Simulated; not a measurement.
# TiB2Mo (P1): convergence with wavefunction cutoff

Aim: find how far wavefunction cutoff must go before the results for TiB2Mo settle, at LDA+U. This setting moves, with any that are tied to it; all else stays.

Program: an electronic-structure code. These are calculated values, not measurements. Logs are shortened: lines on timing, memory, paths and dates and some standing lists are left out, and cuts for length are marked.

## 1. The cell of the first run

The typed cell holds 4 atoms: a = 3.076 Å, b = 4.502 Å, c = 4.502 Å, α = 41.25°, β = 90.00°, γ = 90.00°.

The cell comes from a database or a generator and needn't be the stable form of this composition.

The cell isn't the ideal one: atoms moved at random, drawn with an rms of 0.05 Å.

## 2. With wavefunction cutoff 200 eV

Contents of input.yaml:

```yaml
crystal:
  lattice:
    - [3.07636519, 0.0, 0.0]
    - [0.0, 1.58551654, 4.21315444]
    - [0.0, -1.58551654, 4.21315444]
  atoms:
    - { symbol: Mo, position: [0.487743, 0.843287, 0.866872] }
    - { symbol: Ti, position: [-0.013229, 0.14043, 0.143214] }
    - { symbol: B, position: [-0.029713, 0.430395, 0.456176] }
    - { symbol: B, position: [0.486874, 0.567657, 0.54376] }
hamiltonian:
  xc: lda
  pseudopotentials: { kind: paw }
  hubbard:
    sites:
      - { species: Mo, l: d, u_eff: 6.0 }
      - { species: Ti, l: d, u_eff: 3.5 }
kpoints:
  mp_grid: { grid: [6, 7, 7] }
scf:
  occupations: { method: gaussian, width: 0.1 }
output:
  forces: true
  stress: true
  eigenvalues: true
basis:
  ecutwfc: "200 eV"
```

Potentials or basis: built-in PAW.

Run with:

```sh
> dft run input.yaml --threads 2 --pin off --max-ram 5632MiB --backend cpu --events-out ev --progress --plain --runs-dir out
```

Wall time 4.9 s (2 threads of Arm Neoverse V2, shared host); peak memory 0.37 GiB.

What came out:

| Property | Result |
| --- | --- |
| Free energy | -7574.8510 eV |
| Pressure | -1.7 GPa |
| Largest force | 1.179 eV/Å |
| Band gap on the k mesh | none (metal or under the smearing width) |

## 3. With wavefunction cutoff 250 eV

Edit input.yaml of step 2 so:

```diff
@@ -26,2 +26,2 @@
 basis:
-  ecutwfc: "200 eV"
+  ecutwfc: "250 eV"
```

Potentials or basis: built-in PAW.

Run with:

```sh
> dft run input.yaml --threads 2 --pin off --max-ram 5632MiB --backend cpu --events-out ev --progress --plain --runs-dir out
```

It took 6.2 s on 2 threads of Arm Neoverse V2, shared host; peak memory 0.39 GiB.

Results:

```yaml
Free_energy: -7583.1531 eV
Pressure: -4.9 GPa
Largest_force: 1.290 eV/Å
Band_gap_on_the_k_mesh: none (metal or under the smearing width)
```

## 4. With wavefunction cutoff 300 eV

Edit input.yaml of step 3 so:

```diff
@@ -26,2 +26,2 @@
 basis:
-  ecutwfc: "250 eV"
+  ecutwfc: "300 eV"
```

Run with:

```sh
> dft run input.yaml --threads 2 --pin off --max-ram 5632MiB --backend cpu --events-out ev --progress --plain --runs-dir out
```

Run time: 7 s. Hardware: 2 threads of Arm Neoverse V2, shared host; peak memory 0.42 GiB.

What came out:

```
Free energy            : -7584.8876 eV
Pressure               : -5.0 GPa
Largest force          : 1.176 eV/Å
Band gap on the k mesh : none (metal or under the smearing width)
```

## 5. With wavefunction cutoff 350 eV

Edit input.yaml of step 4 so:

```diff
@@ -26,2 +26,2 @@
 basis:
-  ecutwfc: "300 eV"
+  ecutwfc: "350 eV"
```

Run with:

```sh
> dft run input.yaml --threads 2 --pin off --max-ram 5632MiB --backend cpu --events-out ev --progress --plain --runs-dir out
```

Run time: 8 s. Hardware: 2 threads of Arm Neoverse V2, shared host; peak memory 0.47 GiB.

Results:

| Item | Value |
| --- | --- |
| Free energy | -7585.1734 eV |
| Pressure | -5.3 GPa |
| Largest force | 1.106 eV/Å |
| Band gap on the k mesh | none (metal or under the smearing width) |

## 6. With wavefunction cutoff 400 eV

Edit input.yaml of step 5 so:

```diff
@@ -26,2 +26,2 @@
 basis:
-  ecutwfc: "350 eV"
+  ecutwfc: "400 eV"
```

Potentials or basis: built-in PAW.

Run with:

```sh
> dft run input.yaml --threads 2 --pin off --max-ram 5632MiB --backend cpu --events-out ev --progress --plain --runs-dir out
```

It took 9.1 s on 2 threads of Arm Neoverse V2, shared host; peak memory 0.51 GiB.

It converged, with:

```yaml
Free_energy: -7585.2152 eV
Pressure: -5.3 GPa
Largest_force: 1.109 eV/Å
Band_gap_on_the_k_mesh: none (metal or under the smearing width)
```

## 7. With wavefunction cutoff 450 eV

Edit input.yaml of step 6 so:

```diff
@@ -26,2 +26,2 @@
 basis:
-  ecutwfc: "400 eV"
+  ecutwfc: "450 eV"
```

Run with:

```sh
> dft run input.yaml --threads 2 --pin off --max-ram 5632MiB --backend cpu --events-out ev --progress --plain --runs-dir out
```

It took 11 s on 2 threads of Arm Neoverse V2, shared host; peak memory 0.55 GiB.

It converged, with:

| Property | Result |
| --- | --- |
| Free energy | -7585.2218 eV |
| Pressure | -5.3 GPa |
| Largest force | 1.111 eV/Å |
| Band gap on the k mesh | none (metal or under the smearing width) |

## 8. With wavefunction cutoff 500 eV

Edit input.yaml of step 7 so:

```diff
@@ -26,2 +26,2 @@
 basis:
-  ecutwfc: "450 eV"
+  ecutwfc: "500 eV"
```

Run with:

```sh
> dft run input.yaml --threads 2 --pin off --max-ram 5632MiB --backend cpu --events-out ev --progress --plain --runs-dir out
```

Run time: 12 s. Hardware: 2 threads of Arm Neoverse V2, shared host; peak memory 0.6 GiB.

Results (log left out):

```
Free energy            : -7585.2229 eV
Pressure               : -5.3 GPa
Largest force          : 1.110 eV/Å
Band gap on the k mesh : none (metal or under the smearing width)
```

## 9. With wavefunction cutoff 600 eV

Edit input.yaml of step 8 so:

```diff
@@ -26,2 +26,2 @@
 basis:
-  ecutwfc: "500 eV"
+  ecutwfc: "600 eV"
```

Potentials or basis: built-in PAW.

Run with:

```sh
> dft run input.yaml --threads 2 --pin off --max-ram 5632MiB --backend cpu --events-out ev --progress --plain --runs-dir out
```

Wall time 15 s (2 threads of Arm Neoverse V2, shared host); peak memory 0.65 GiB.

Results (log left out):

```
Free energy            : -7585.2236 eV
Pressure               : -5.3 GPa
Largest force          : 1.110 eV/Å
Band gap on the k mesh : none (metal or under the smearing width)
```

## 10. With wavefunction cutoff 800 eV

Edit input.yaml of step 9 so:

```diff
@@ -26,2 +26,2 @@
 basis:
-  ecutwfc: "600 eV"
+  ecutwfc: "800 eV"
```

Potentials or basis: built-in PAW.

Run with:

```sh
> dft run input.yaml --threads 2 --pin off --max-ram 5632MiB --backend cpu --events-out ev --progress --plain --runs-dir out
```

The program printed:

```text
Warning: RAYON_NUM_THREADS=2 ignored (pool sized by the plan → 2); use --threads N
Mo: projections on atomic orbitals take those of the free atom [Ar 3d10] 4s2 4p6 4d5 5s1, of charge +0.00 (hamiltonian.pseudopotentials.projection_atoms); the dataset's partial waves leave at most 6.0e-6 of an orbital's norm unspanned inside its sphere
Ti: projections on atomic orbitals take those of the free atom [Ne] 3s2 3p6 3d2 4s2, of charge +0.00 (hamiltonian.pseudopotentials.projection_atoms); the dataset's partial waves leave at most 4.1e-7 of an orbital's norm unspanned inside its sphere
B: projections on atomic orbitals take those of the free atom [He] 2s2 2p1, of charge +0.00 (hamiltonian.pseudopotentials.projection_atoms); the dataset's partial waves leave at most 3.0e-9 of an orbital's norm unspanned inside its sphere
Engine: dft, aarch64-unknown-linux-gnu
Pseudopotentials: kind: paw
Pseudopotential: Mo, paw, valence charge 14, recommended cutoff 420 eV (normal), Mo.paw
Pseudopotential: Ti, paw, valence charge 12, recommended cutoff 420 eV (normal), Ti.paw
Pseudopotential: B, paw, valence charge 3, recommended cutoff 420 eV (normal), B.paw
Functional definition: SPW92
  exchange = slater_x
  correlation = pw_c
Crystal: 4 atoms, lattice volume = 41.100 Å³
Basis set: ecut = 800 eV, 2135 PW (Γ)
Bands: 20, of which v1, the nominal top of the filled ones, is band 16 counted from 1 (15 counted from 0)
Symmetry: 1 space group operations
Space group: P1 (ITA 1), of the structure as read, at distance tolerance 3.5e-5 Å
k-points: 148 of 294 (time reversal used)
Non-local potential: Mo, projectors of the file, l = 0: 3, l = 1: 2, l = 2: 2, l = 3: 1
Non-local potential: Ti, projectors of the file, l = 0: 3, l = 1: 2, l = 2: 3, l = 3: 1
Non-local potential: B, projectors of the file, l = 0: 2, l = 1: 2, l = 2: 1
PAW form: soft (Blöchl's): semilocal exchange-correlation on the pseudo side does not see the compensation charge
PAW frozen core: Mo, regenerated for the run's functional, and the local potential with it (the file was generated under x = pbe(κ = 0.804, μ = 0.2195149727645171), c = pbe(β = 0.06672455060314922))
PAW frozen core: Ti, regenerated for the run's functional, and the local potential with it (the file was generated under x = pbe(κ = 0.804, μ = 0.2195149727645171), c = pbe(β = 0.06672455060314922))
PAW frozen core: B, regenerated for the run's functional, and the local potential with it (the file was generated under x = pbe(κ = 0.804, μ = 0.2195149727645171), c = pbe(β = 0.06672455060314922))
PAW one-centre angular grid: Mo, 590 points (default); XC on 64 Gauss nodes
PAW one-centre angular grid: Ti, 590 points (default); XC on 64 Gauss nodes
PAW one-centre angular grid: B, 110 points (default); XC on 64 Gauss nodes
Initial density: superposition of atomic densities (chi_scale 0.1, normalization cell, long waves kept (reshape's long-wave potential 0.00 eV rms))
Initial wavefunctions: pseudopotential atomic-orbital guess
Functional: x = slater, c = lda
SCF iter   1: F=—  HF=-7591.095875 eV  |F-HF|=—  |Δ(HF+E_count)|=         —  Δρ=1.79e-1  dr2=2.95e1  ethr=3.10e-3  ⟨swp⟩=5.1  Hψ=12351  notcnv=0
preconditioner: auto → Kerker (q_TF=auto, 2.617 Å⁻¹)  [metal: Δε(μ)=0.032 eV  Ē_g=7.328 eV  σ=0.100 eV  W_gap=0.18  n_scr=12 (ndim 8)  ℏωp=23.2 eV  f_vac=0.000  D(μ)=1.02/eV (n_scr^D=4)]
SCF iter   2: F=—  HF=-7585.468280 eV  |F-HF|=—  |Δ(HF+E_count)|=    5.63e0  Δρ=6.48e-2  dr2=3.04e0  ethr=3.10e-3  ⟨swp⟩=3.0  Hψ=7651  notcnv=0  defer=5
SCF iter   3: F=—  HF=-7585.066609 eV  |F-HF|=—  |Δ(HF+E_count)|=   4.02e-1  Δρ=2.48e-2  dr2=2.38e-1  ethr=3.10e-3  ⟨swp⟩=2.4  Hψ=6216  notcnv=0  defer=3
SCF iter   4: F=—  HF=-7585.212010 eV  |F-HF|=—  |Δ(HF+E_count)|=   1.45e-1  Δρ=1.45e-2  dr2=1.08e-1  ethr=7.45e-4  ⟨swp⟩=2.5  Hψ=5999  notcnv=0  defer=3
SCF iter   5: F=—  HF=-7585.224744 eV  |F-HF|=—  |Δ(HF+E_count)|=   1.27e-2  Δρ=6.23e-3  dr2=2.77e-2  ethr=3.36e-4  ⟨swp⟩=3.5  Hψ=5718  notcnv=0  defer=3
SCF iter   6: F=—  HF=-7585.224784 eV  |F-HF|=—  |Δ(HF+E_count)|=   4.08e-5  Δρ=2.99e-3  dr2=5.76e-3  ethr=8.66e-5  ⟨swp⟩=2.1  Hψ=4403  notcnv=0  defer=2
SCF iter   7: F=—  HF=-7585.224931 eV  |F-HF|=—  |Δ(HF+E_count)|=   1.47e-4  Δρ=2.00e-3  dr2=2.84e-3  ethr=1.80e-5  ⟨swp⟩=1.1  Hψ=3204  notcnv=0  defer=2
SCF iter   8: F=—  HF=-7585.224816 eV  |F-HF|=—  |Δ(HF+E_count)|=   1.16e-4  Δρ=6.33e-4  dr2=2.77e-4  ethr=8.87e-6  ⟨swp⟩=1.8  Hψ=3181  notcnv=0  defer=2
SCF iter   9: F=—  HF=-7585.224792 eV  |F-HF|=—  |Δ(HF+E_count)|=   2.36e-5  Δρ=7.40e-5  dr2=3.02e-6  ethr=8.65e-7  ⟨swp⟩=2.0  Hψ=3838  notcnv=0  defer=2
SCF iter  10: F=—  HF=-7585.224794 eV  |F-HF|=—  |Δ(HF+E_count)|=   2.22e-6  Δρ=3.46e-5  dr2=7.28e-7  ethr=9.45e-9  ⟨swp⟩=2.1  Hψ=4161  notcnv=0  defer=2
SCF iter  11: F=-7585.224794 eV  HF=-7585.224794 eV  |F-HF|=6.73e-8  |Δ(HF+E_count)|=   3.94e-8  Δρ=1.34e-5  dr2=9.34e-8  ethr=3.13e-10  ⟨swp⟩=4.7  Hψ=15141  notcnv=0
SCF 1 converged in 11 iterations: F = -7585.224794 eV  dr2 = 9.34e-8
SCF converged after 11 iterations
Free energy (F): -7585.224794 eV
Harris-Foulkes:  -7585.224794 eV  (|F-HF|=6.73e-8)
Internal energy: -7585.221285 eV  (E = F + TS)
E sigma→0 (E₀):  -7585.223040 eV
Entropy (-TS):   -0.003509 eV (-0.877 meV/atom)
Fermi energy:    17.011319 eV
--- Per-component energies (eV) ---
  E_band       = -162.646495
  E_kinetic    = 816.763069
  E_local      = -1619.502357  (includes V_loc(G=0)·N_el)
  E_nonlocal   = 180.122039
  E_hartree    = 607.158384
  E_xc         = -346.981371
  E_vxc        = -431.578975  (∫ρ·V_xc dr)
  E_hubbard    = 10.665064  (on-site DFT+U / exact-exchange correction)
  E_vhub       = 0.659135  (the Hubbard potential's part of the band-sum identity)
  E_paw        = -4232.380927  (= ΣΔE_a)
  E_vpaw       = -323.422633  (= ΣTr[D̂ρ^β])
  E_aug_tail   = -0.000001  (compensation charges beyond the density's cutoff)
  E_ewald      = -3001.955621
  E_core_change = 0.890435  (= ΣΔE_core)
  E_smearing   = -0.003509  (= −TS)
  E_closure    = -0.000000  (closes the sum)
  Σ components = -7585.224794   (vs F -7585.224794, Δ=0.00e0)
--- Forces (eV/Å), atoms counted from 1 ---
  atom   1  Mo    -0.37121307     0.29821773    -0.37279534
  atom   2  Ti    -0.02572375     0.08641933     1.10603285
  atom   3  B      0.67006924     0.25022549    -0.80837694
  atom   4  B     -0.27312629    -0.63478571     0.07514172
  max |Σ_I F_I| component: 7.68e-5 eV/Å
--- Stress (GPa, compression-positive) ---
       -5.779776       0.029155       0.093987
        0.029155      -4.949666      -1.829208
        0.093986      -1.829204      -5.236167
  P = ⅓ Tr σ = -5.3219 GPa (-53.219 kbar)
--- Band table (eV; the first three rows and the last of 148) ---
  k-point 0: bands = ["-43.3291", "-39.7016", "-17.5885", "-17.5461", "-17.3328", "-16.2161", "-16.2016", "-16.1056", "5.2399", "10.7755", "13.5763", "13.7147", "13.9671", "14.4815", "16.7093", "17.3301", "17.3644", "18.0049", "19.2714", "19.6468"]
  k-point 1: bands = ["-43.3247", "-39.6995", "-17.6083", "-17.5730", "-17.3235", "-16.2579", "-16.1953", "-16.1062", "5.5361", "11.0038", "12.3429", "13.7938", "14.1784", "15.3797", "16.4075", "16.6585", "17.4770", "17.7491", "19.3834", "20.0296"]
  k-point 2: bands = ["-43.3139", "-39.6947", "-17.7378", "-17.5494", "-17.3024", "-16.3242", "-16.2056", "-16.1075", "6.2311", "10.9805", "12.0397", "13.4969", "14.2627", "15.3536", "15.7934", "16.6475", "17.4244", "18.1795", "18.8888", "20.1709"]
  k-point 147: bands = ["-43.2760", "-39.6713", "-17.7861", "-17.6696", "-17.4510", "-16.3573", "-16.2924", "-16.2392", "8.5009", "8.8664", "12.0658", "12.8389", "13.3833", "14.2425", "15.5347", "15.9813", "19.6474", "19.9994", "20.4332", "20.4867"]
Occupation matrices written to <dir>
```

occupation_matrices:

```text
# The occupation matrices of the corrected shells as a run of the program 0.0.0 ended. An entry of
# hamiltonian.hubbard.sites starts from them by `starting_ns: <path of this file>`, where that key's refused
# combinations let it.
# Free energy -7585.224794 eV.
# projection_atom_Mo: [Ar 3d10] 4s2 4p6 4d5 5s1
[... 28 lines left out ...]
    matrix:
      - [0.21449100941545057, -0.00212661238963916, 0.0012536423769085058, 0.002373698950216528, -0.0004956297999499467]
      - [-0.00212661238963916, 0.32686862059098465, -0.00029078982118276297, -0.0006903505297817294, -0.010962833065546577]
      - [0.0012536423769085058, -0.00029078982118276297, 0.3053508582527011, -0.012204548142261018, -0.0023502388763838545]
      - [0.002373698950216528, -0.0006903505297817294, -0.012204548142261018, 0.2403884142765948, 0.00016013820748458067]
      - [-0.0004956297999499467, -0.010962833065546577, -0.0023502388763838545, 0.0001601382074845807, 0.304068627488933]
```

Wall time 21 s (2 threads of Arm Neoverse V2, shared host); peak memory 0.71 GiB.

What came out:

```
Free energy            : -7585.2248 eV
Pressure               : -5.3 GPa
Largest force          : 1.110 eV/Å
Band gap on the k mesh : none (metal or under the smearing width)
```

## 11. The series at a glance

| wavefunction cutoff | energy less the tightest run, at zero smearing (meV/atom) | pressure (GPa) | largest force (eV/Å) | SCF cycles | CPU time (s) | peak memory (GiB) |
| --- | --- | --- | --- | --- | --- | --- |
| 200 eV | 2593.52 | -1.67 | 1.179 | 10 | 9.6 | 0.37 |
| 250 eV | 517.90 | -4.88 | 1.290 | 11 | 12 | 0.39 |
| 300 eV | 84.30 | -5.01 | 1.176 | 11 | 14 | 0.42 |
| 350 eV | 12.86 | -5.29 | 1.106 | 11 | 16 | 0.47 |
| 400 eV | 2.41 | -5.30 | 1.109 | 11 | 18 | 0.51 |
| 450 eV | 0.75 | -5.31 | 1.111 | 11 | 21 | 0.55 |
| 500 eV | 0.49 | -5.31 | 1.110 | 11 | 24 | 0.6 |
| 600 eV | 0.29 | -5.32 | 1.110 | 11 | 29 | 0.65 |
| 800 eV | 0.00 | -5.32 | 1.110 | 11 | 41 | 0.71 |

Against the tightest run, the energy stays within 1 meV/atom from 450 eV on; the pressure stays within 0.1 GPa from 350 eV on; the largest force stays within 0.005 eV/Å from 350 eV on. The tightest run that finished is the yardstick and may itself not be fully converged.

Caveats: U without spin polarisation on a metal has little footing; the PAW data sets come from PBE, with cores solved anew for the run's functional, which leaves a small shift of forces and pressure; the U is typed as a test and isn't derived for this compound.
